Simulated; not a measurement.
# Si (P6_3/mmc): cell relaxations under several functionals from a Python script

The task is cell relaxations under several functionals, for Si (P6_3/mmc).

This is Si in the hcp structure; at room conditions it is diamond.

Computed with an electronic-structure code, driven from Python. The levels of theory stand in the script.

## (1) Starting point

Symmetry: P6_3/mmc, No. 194, hexagonal system. The conventional cell has a = 2.444 Å, b = 2.444 Å, c = 4.152 Å, α = 90.00°, β = 90.00°, γ = 120.00°. Si (site symmetry -6m2) has 12 Si at 2.44 to 2.51 Å as nearest neighbours.

The script holds or builds the structure itself.

## (2) The code

Input file lattice_si.py:

```python
# -*- coding: utf-8 -*-
"""Relaxed cell of Si under several functionals."""

import dft
import numpy as np

def edges_and_angles(cell):
    cell = np.asarray(cell)
    a, b, c = np.linalg.norm(cell, axis=1)
    cosines = cell[1] @ cell[2] / (b * c), cell[0] @ cell[2] / (a * c), cell[0] @ cell[1] / (a * b)
    return (a, b, c, *np.degrees(np.arccos(cosines)))

system = (
    dft.Lattice.from_parameters(2.444, 2.444, 4.152, alpha=90.0, beta=90.0, gamma=120.0)
    .atom("Si", (1 / 3, 2 / 3, 0.25))
    .atom("Si", (2 / 3, 1 / 3, 0.75))
)

calc = (
    system.calculation()
    .kpoints(mesh=(15, 15, 8))  # the mesh must be finer for metals
    .occupations("fermi_dirac", width=0.1)
    .relax(cell=True, force_tolerance=0.02)
)

levels = [("r2scan", "none"), ("pbe", "d4"), ("revpbe", "d3bj")]
print("level            a       b       c    alpha   beta  gamma  V/atom  steps")
for name, dispersion in levels:
    seen = []
    run = calc.functional(name, dispersion=dispersion).session().plan()
    result = run.execute(on_event=lambda e: seen.append(e) if e["event"] == "relax_step" else None)
    cell = result.lattice.cell_ang
    label = name if dispersion == "none" else f"{name}+{dispersion}"
    print("{:13s} {:7.4f} {:7.4f} {:7.4f} {:6.2f} {:6.2f} {:6.2f}".format(label, *edges_and_angles(cell)), f"{abs(np.linalg.det(cell)) / len(result.lattice.sites):7.3f} {len(seen):5d}")
```

## (3) Launch

On the command line:

```console
python lattice_si.py
```

Log:

```text
level            a       b       c    alpha   beta  gamma  V/atom  steps
DeckWarning: basis.ecutwfc = 500 eV, auto-derived from the records' recommended cutoffs: set by Si (their level for a meta-GGA)
r2scan         2.6462  2.6462  4.5151  90.00  90.00 120.00  13.690     6
DeckWarning: basis.ecutwfc = 420 eV, auto-derived from the records' recommended cutoffs: set by Si (normal level)
pbe+d4         2.6445  2.6445  4.4915  90.00  90.00 120.00  13.601     8
revpbe+d3bj    2.6047  2.6047  4.4152  90.00  90.00 120.00  12.971     8
```

(Warnings from the package without file and line.)

Wall time 48 s (1 thread of Arm Neoverse V1, shared host); peak memory 0.46 GiB.

## (4) What each run gave

One row for each of the 3 runs:

| run | functional | dispersion | energy (eV/atom) | final volume (Å³/atom) | pressure (GPa) | SCF cycles in all | CPU time (s) |
| --- | --- | --- | --- | --- | --- | --- | --- |
| 1 | r2scan | none | -638.3820 | 13.69 | 0.02 | 29 | 19 |
| 2 | pbe | d4 | -635.7702 | 13.60 | 0.00 | 50 | 16 |
| 3 | revpbe | d3bj | -638.3971 | 12.97 | 0.00 | 50 | 13 |

Energies are free energies F = E - TS of the smeared occupations. Totals under unlike functionals or potentials can't be compared directly.

## (5) Path of the relaxation of run 1

Step by step:

```
step  energy from step 1 (eV/cell)  largest force component (eV/Å)  pressure (GPa)  volume (Å³)
   1                        0.0000                          0.0000           42.75        21.48
   2                       -0.4263                          0.0000           19.37        23.75
   3                       -0.5942                          0.0000            5.40        26.03
   4                       -0.6144                          0.0000            1.22        27.04
   5                       -0.6157                          0.0000            0.00        27.38
   6                       -0.6161                          0.0000            0.02        27.38
```

Step 1 is the start. Step 6 repeats the geometry before it on a plane-wave basis chosen anew for that cell, so its energy need not be comparable with the rows above.

|  | before | after | change |
| --- | --- | --- | --- |
| a (Å) | 2.444 | 2.646 | +8.3 % |
| b (Å) | 2.444 | 2.646 | +8.3 % |
| c (Å) | 4.152 | 4.515 | +8.7 % |
| volume (Å³/atom) | 10.74 | 13.69 | +27.5 % |
| shortest distance (Å) | 2.444 | 2.646 | +8.3 % |
| space group (0.01 Å) | P6_3/mmc | P6_3/mmc | same |

Forces and stress were held to the start's 24 operations: a distortion of lower symmetry was not tested.

## (6) How the relaxation of run 3 went

The steps of the relaxation:

| step | E - E(step 1) (eV/cell) | largest force component (eV/Å) | pressure (GPa) | volume (Å³) |
| --- | --- | --- | --- | --- |
| 1 | 0.0000 | 0.0000 | 33.44 | 21.48 |
| 2 | -0.2652 | 0.0000 | 16.07 | 23.24 |
| 3 | -0.3778 | 0.0000 | 3.64 | 25.15 |
| 4 | -0.3859 | 0.0000 | 0.64 | 25.77 |
| 5 | -0.3861 | 0.0000 | 0.00 | 25.91 |
| 6 | -0.3885 | 0.0000 | 0.12 | 25.91 |
| 7 | -0.3885 | 0.0000 | 0.00 | 25.94 |
| 8 | -0.3885 | 0.0000 | 0.00 | 25.94 |

Step 1 is the start. Steps 6, 8 each repeat the geometry before them on a plane-wave basis chosen anew, so the energy can jump there without any move.

|  | before | after | change |
| --- | --- | --- | --- |
| a (Å) | 2.444 | 2.605 | +6.6 % |
| b (Å) | 2.444 | 2.605 | +6.6 % |
| c (Å) | 4.152 | 4.415 | +6.3 % |
| volume (Å³/atom) | 10.74 | 12.97 | +20.8 % |
| shortest distance (Å) | 2.444 | 2.605 | +6.6 % |
| space group (0.01 Å) | P6_3/mmc | P6_3/mmc | same |

The run keeps the 24 symmetry operations of the start, so it could not have lowered the symmetry.

## (7) Summary of results

| quantity | value |
| --- | --- |
| runs compared | 3 |
| relaxed volume | 12.97 (revpbe d3bj) to 13.69 Å³/atom (r2scan) |

In words: From smallest to largest: revPBE+D3BJ (12.97 Å³ an atom, +20.8 % against the start), PBE+D4 (13.60 Å³ an atom, +26.7 % against the start) and r2SCAN (13.69 Å³ an atom, +27.5 % against the start). The spread is 5.5 % in volume. In run 1, over 4 moves the cell grew by 27.5 % in volume, and the space group stayed P6_3/mmc. In run 3, the volume grew by 20.8 % over 5 moves, and the space group stayed P6_3/mmc. Notes:
- Forces vanish by symmetry, so the ions can't move, and the end may be a saddle.
- This isn't the structure that Si takes at ambient conditions.
